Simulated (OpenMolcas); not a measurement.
**Tc⁴⁺ among point charges: CASSCF and CASPT2 levels and susceptibility**

Aim: the splitting of the states of Tc⁴⁺ in the field of 2 point charges, its lowest levels with spin-orbit coupling and its magnetic susceptibility.

The numbers are computed with OpenMolcas 26.06 (state-averaged CASSCF and CASPT2, spin-orbit coupling by RASSI with atomic mean-field integrals), except any that are marked as measured or tabulated.

## (1) Starting point

```
Species                           : Tc⁴⁺ (technetium, Z = 43, 39 electrons)
Basis                             : ANO-RCC-VDZP [6s5p3d1f], 43 functions
Scalar Hamiltonian                : DKH2, point nucleus
Inactive shells                   : 1s 2s 2p 3s 3p 3d 4s 4p
Active space                      : 3 electrons in 5 orbitals (4d)
Some configurations of this space : 4d3
Orbitals                          : optimised for each spin and parity, averaged over all roots
```

Outer shells as boxes (Hund's rule):

4d3
```
4d [↑ ][↑ ][↑ ][  ][  ]
```

The ion sits among 2 point charges of -2 e arranged as a linear pair (D∞h), 2.05 Å from the ion.

Each step is its own input file, run in one work folder so that later steps find the files of earlier ones. Labels, J, g values, rates, χT and fits are worked out afterwards by a script from the matrices that RASSI stores. The input lists half of the charges; inversion (Group=XYZ) makes the rest.

## (2) Basis and integrals

File a.inp:

```
&GATEWAY
Coord
1

Tc 0.0 0.0 0.0
Basis=ANO-RCC-VDZP
Group=XYZ
NoMove
AngMom=0.0 0.0 0.0
AMFI
XField
1 Angstrom 0
0.000000 0.000000 2.050000 -2.000000
&SEWARD
```

On the command line:

```console
$ OMP_NUM_THREADS=1 MOLCAS_MEM=1689 MOLCAS_PROJECT=a pymolcas a.inp > a.log
```

Output:

```text
Basis set label: TC.ANO-RCC...6S5P3D1F.

      Electronic valence basis set:
      ------------------
      Associated Effective Charge  43.000000 au
      Associated Actual Charge     43.000000 au
      Nuclear Model: Point charge

      Shell  nPrim  nBasis  Cartesian Spherical Contaminant
         s      21       6        X
         p      18       5        X
         d      13       3                 X
         f       6       1                 X
                  Relativistic Douglas-Kroll-Hess integrals:
                    - DKH order of Hamiltonian: 2
                    - DKH order of Properties : 0
                  Atomic mean-field integrals
```

## (3) Reference wave functions, quartets of even parity, 10 roots

File a.inp:

```
&RASSCF
FileOrb=start.orb
Symmetry=1
Spin=4
nActEl=3 0 0
Inactive=9 9
Ras2=5 0
CIRoot=10 10 1
SDav=10
CIMx=300
Iter=120 100
PrWF=0.3
OrbListing=Nothing
MaxOrb=0
>>> COPY $Project.JobIph JOB001
```

On the command line:

```console
$ OMP_NUM_THREADS=1 MOLCAS_MEM=1689 MOLCAS_PROJECT=a pymolcas a.inp > a.log
```

start.orb holds the contracted functions of the basis, ordered by shell, or the orbitals of the step before.

Output:

```text
Wave function specifications:
      -----------------------------

      Number of closed shell electrons          36
      Number of electrons in active shells       3
      Max number of holes in RAS1 space          0
      Max nr of electrons in RAS3 space          0
      Number of inactive orbitals               18
      Number of active orbitals                  5
      Number of secondary orbitals              20
      Spin quantum number                      1.5
      State symmetry                             1
Orbital specifications:
      -----------------------

      Symmetry species                           1   2
                                                ag  au
      Frozen orbitals                            0   0
      Inactive orbitals                          9   9
      Active orbitals                            5   0
      RAS1 orbitals                              0   0
      RAS2 orbitals                              5   0
      RAS3 orbitals                              0   0
      Secondary orbitals                         7  13
      Deleted orbitals                           0   0
      Number of basis functions                 21  22
      Number of CSFs                            10
      Number of root(s) required                10
      Iter CI   SX   CI       RASSCF       Energy    max ROT     max BLB   max BLB  Level Ln srch  Step   QN
          iter iter root      energy       change     param      element    value   shift minimum  type update
 Nr of preliminary CI iterations:   1
      Total energies have been shifted. Add                -4000.00 au
        1   1    8    0  -283.02054110    0.00E+00   2.40E-01*   9  15 2 -3.55E-01*  0.00   0.00    SX    NO
        2   1    7    0  -283.27905087   -2.59E-01*  5.98E-02    8  14 2  9.43E-02*  0.05   0.00    SX    NO
        3   1    6    0  -283.28476724   -5.72E-03*  1.13E-02    9  15 2 -1.55E-02*  0.02   0.00    SX    NO
        4   1    6    0  -283.28508163   -3.14E-04*  4.55E-03    8  14 2  5.38E-03*  0.02   0.00    SX    NO
        5   1    6    0  -283.28511628   -3.46E-05*  1.33E-03    9  15 2 -1.69E-03*  0.02   0.75    QN   YES
        6   1    5    0  -283.28512082   -4.54E-06* -6.25E-05    9  15 2 -6.26E-05   0.02   1.00    QN   YES
        7   1    4    0  -283.28512082   -3.64E-09  -1.57E-05    8  14 2  1.01E-05   0.02   0.82    QN   YES
      Convergence after  7 iterations
        8   1    4    0  -283.28512082   -3.35E-10  -1.57E-05    9  15 2 -1.57E-06   0.02   0.82    QN   YES
      Natural orbitals and occupation numbers for root  1
      sym 1:   0.944762   0.944762   0.055238   0.055238   1.000000
      Natural orbitals and occupation numbers for root  2
      sym 1:   0.944762   0.055238   0.055238   0.944762   1.000000
      Natural orbitals and occupation numbers for root  3
      sym 1:   0.974666   0.025334   1.000000   0.025334   0.974666
::    RASSCF root number  1 Total energy:  -4283.34070342
::    RASSCF root number  2 Total energy:  -4283.34070342
::    RASSCF root number  3 Total energy:  -4283.32779410
::    RASSCF root number  4 Total energy:  -4283.31054123
::    RASSCF root number  5 Total energy:  -4283.31054123
::    RASSCF root number  6 Total energy:  -4283.28007204
::    RASSCF root number  7 Total energy:  -4283.28007204
::    RASSCF root number  8 Total energy:  -4283.24485602
::    RASSCF root number  9 Total energy:  -4283.24485602
::    RASSCF root number 10 Total energy:  -4283.17106874
```

## (4) CASSCF: doublets of even parity, 40 roots

File a.inp:

```
&RASSCF
FileOrb=start.orb
Symmetry=1
Spin=2
nActEl=3 0 0
Inactive=9 9
Ras2=5 0
CIRoot=40 40 1
SDav=40
CIMx=300
Iter=120 100
PrWF=0.3
OrbListing=Nothing
MaxOrb=0
>>> COPY $Project.JobIph JOB002
```

On the command line:

```console
$ OMP_NUM_THREADS=1 MOLCAS_MEM=1689 MOLCAS_PROJECT=a pymolcas a.inp > a.log
```

Output:

```text
Wave function specifications:
      -----------------------------

      Number of closed shell electrons          36
      Number of electrons in active shells       3
      Max number of holes in RAS1 space          0
      Max nr of electrons in RAS3 space          0
      Number of inactive orbitals               18
      Number of active orbitals                  5
      Number of secondary orbitals              20
      Spin quantum number                      0.5
      State symmetry                             1
Orbital specifications:
      -----------------------

      Symmetry species                           1   2
                                                ag  au
      Frozen orbitals                            0   0
      Inactive orbitals                          9   9
      Active orbitals                            5   0
      RAS1 orbitals                              0   0
      RAS2 orbitals                              5   0
      RAS3 orbitals                              0   0
      Secondary orbitals                         7  13
      Deleted orbitals                           0   0
      Number of basis functions                 21  22
      Number of CSFs                            40
      Number of root(s) required                40
      Iter CI   SX   CI       RASSCF       Energy    max ROT     max BLB   max BLB  Level Ln srch  Step   QN
          iter iter root      energy       change     param      element    value   shift minimum  type update
 Nr of preliminary CI iterations:   1
      Total energies have been shifted. Add                -4000.00 au
        1   1    7    0  -283.19101135    0.00E+00   1.53E-02   11  18 1 -7.31E-03*  0.01   0.00    SX    NO
        2   1    6    0  -283.19139582   -3.84E-04*  3.39E-03    9  15 2 -5.37E-03*  0.00   0.00    SX    NO
        3   1    6    0  -283.19142245   -2.66E-05*  1.25E-03    7  14 2  1.33E-03*  0.00   0.00    SX    NO
        4   1    5    0  -283.19142549   -3.04E-06*  4.24E-04    9  15 2 -5.14E-04*  0.00   0.00    SX    NO
        5   1    5    0  -283.19142585   -3.64E-07*  1.10E-04    7  14 2  1.71E-04*  0.00   0.74    QN   YES
        6   1    3    0  -283.19142590   -5.02E-08* -1.00E-06    9  12 2  8.28E-07   0.00   1.00    QN   YES
        7   1    2    0  -283.19142590   -4.55E-12   2.21E-07    9  15 2 -1.77E-07   0.00   1.00    QN   YES
      Convergence after  7 iterations
        8   1    2    0  -283.19142590   -1.82E-12   2.21E-07   12  19 1 -3.35E-08   0.00   1.00    QN   YES
      Natural orbitals and occupation numbers for root  1
      sym 1:   1.000000   0.500000  -0.000000   0.500000   1.000000
      Natural orbitals and occupation numbers for root  2
      sym 1:   1.000000   0.500000  -0.000000   0.500000   1.000000
      Natural orbitals and occupation numbers for root  3
      sym 1:   1.663016   0.210013   0.083976   0.210013   0.832982
::    RASSCF root number  1 Total energy:  -4283.28083619
::    RASSCF root number  2 Total energy:  -4283.28083619
::    RASSCF root number  3 Total energy:  -4283.27958273
::    RASSCF root number  4 Total energy:  -4283.27958273
::    RASSCF root number  5 Total energy:  -4283.27082252
::    RASSCF root number  6 Total energy:  -4283.27082252
::    RASSCF root number  7 Total energy:  -4283.26759958
::    RASSCF root number  8 Total energy:  -4283.26759958
::    RASSCF root number  9 Total energy:  -4283.25970217
::    RASSCF root number 10 Total energy:  -4283.25970217
::    RASSCF root number 11 Total energy:  -4283.25221244
::    RASSCF root number 12 Total energy:  -4283.25221244
::    RASSCF root number 13 Total energy:  -4283.24181727
::    RASSCF root number 14 Total energy:  -4283.23321339
::    RASSCF root number 15 Total energy:  -4283.23216681
::    RASSCF root number 16 Total energy:  -4283.23216681
::    RASSCF root number 17 Total energy:  -4283.22697520
::    RASSCF root number 18 Total energy:  -4283.22697520
::    RASSCF root number 19 Total energy:  -4283.22242781
::    RASSCF root number 20 Total energy:  -4283.20721602
::    RASSCF root number 21 Total energy:  -4283.20092965
::    RASSCF root number 22 Total energy:  -4283.20092965
::    RASSCF root number 23 Total energy:  -4283.19600433
::    RASSCF root number 24 Total energy:  -4283.19600433
::    RASSCF root number 25 Total energy:  -4283.18545685
::    RASSCF root number 26 Total energy:  -4283.18545685
::    RASSCF root number 27 Total energy:  -4283.17904493
::    RASSCF root number 28 Total energy:  -4283.17904493
::    RASSCF root number 29 Total energy:  -4283.15382312
::    RASSCF root number 30 Total energy:  -4283.15382312
```

[end of part 1 of 2]

Of two timed runs behind this, the shorter needed 4.2 s of wall time and the longer 14 s, on one thread of Intel Xeon Platinum 8488C (Sapphire Rapids). The hosts were shared, so the times are rough.
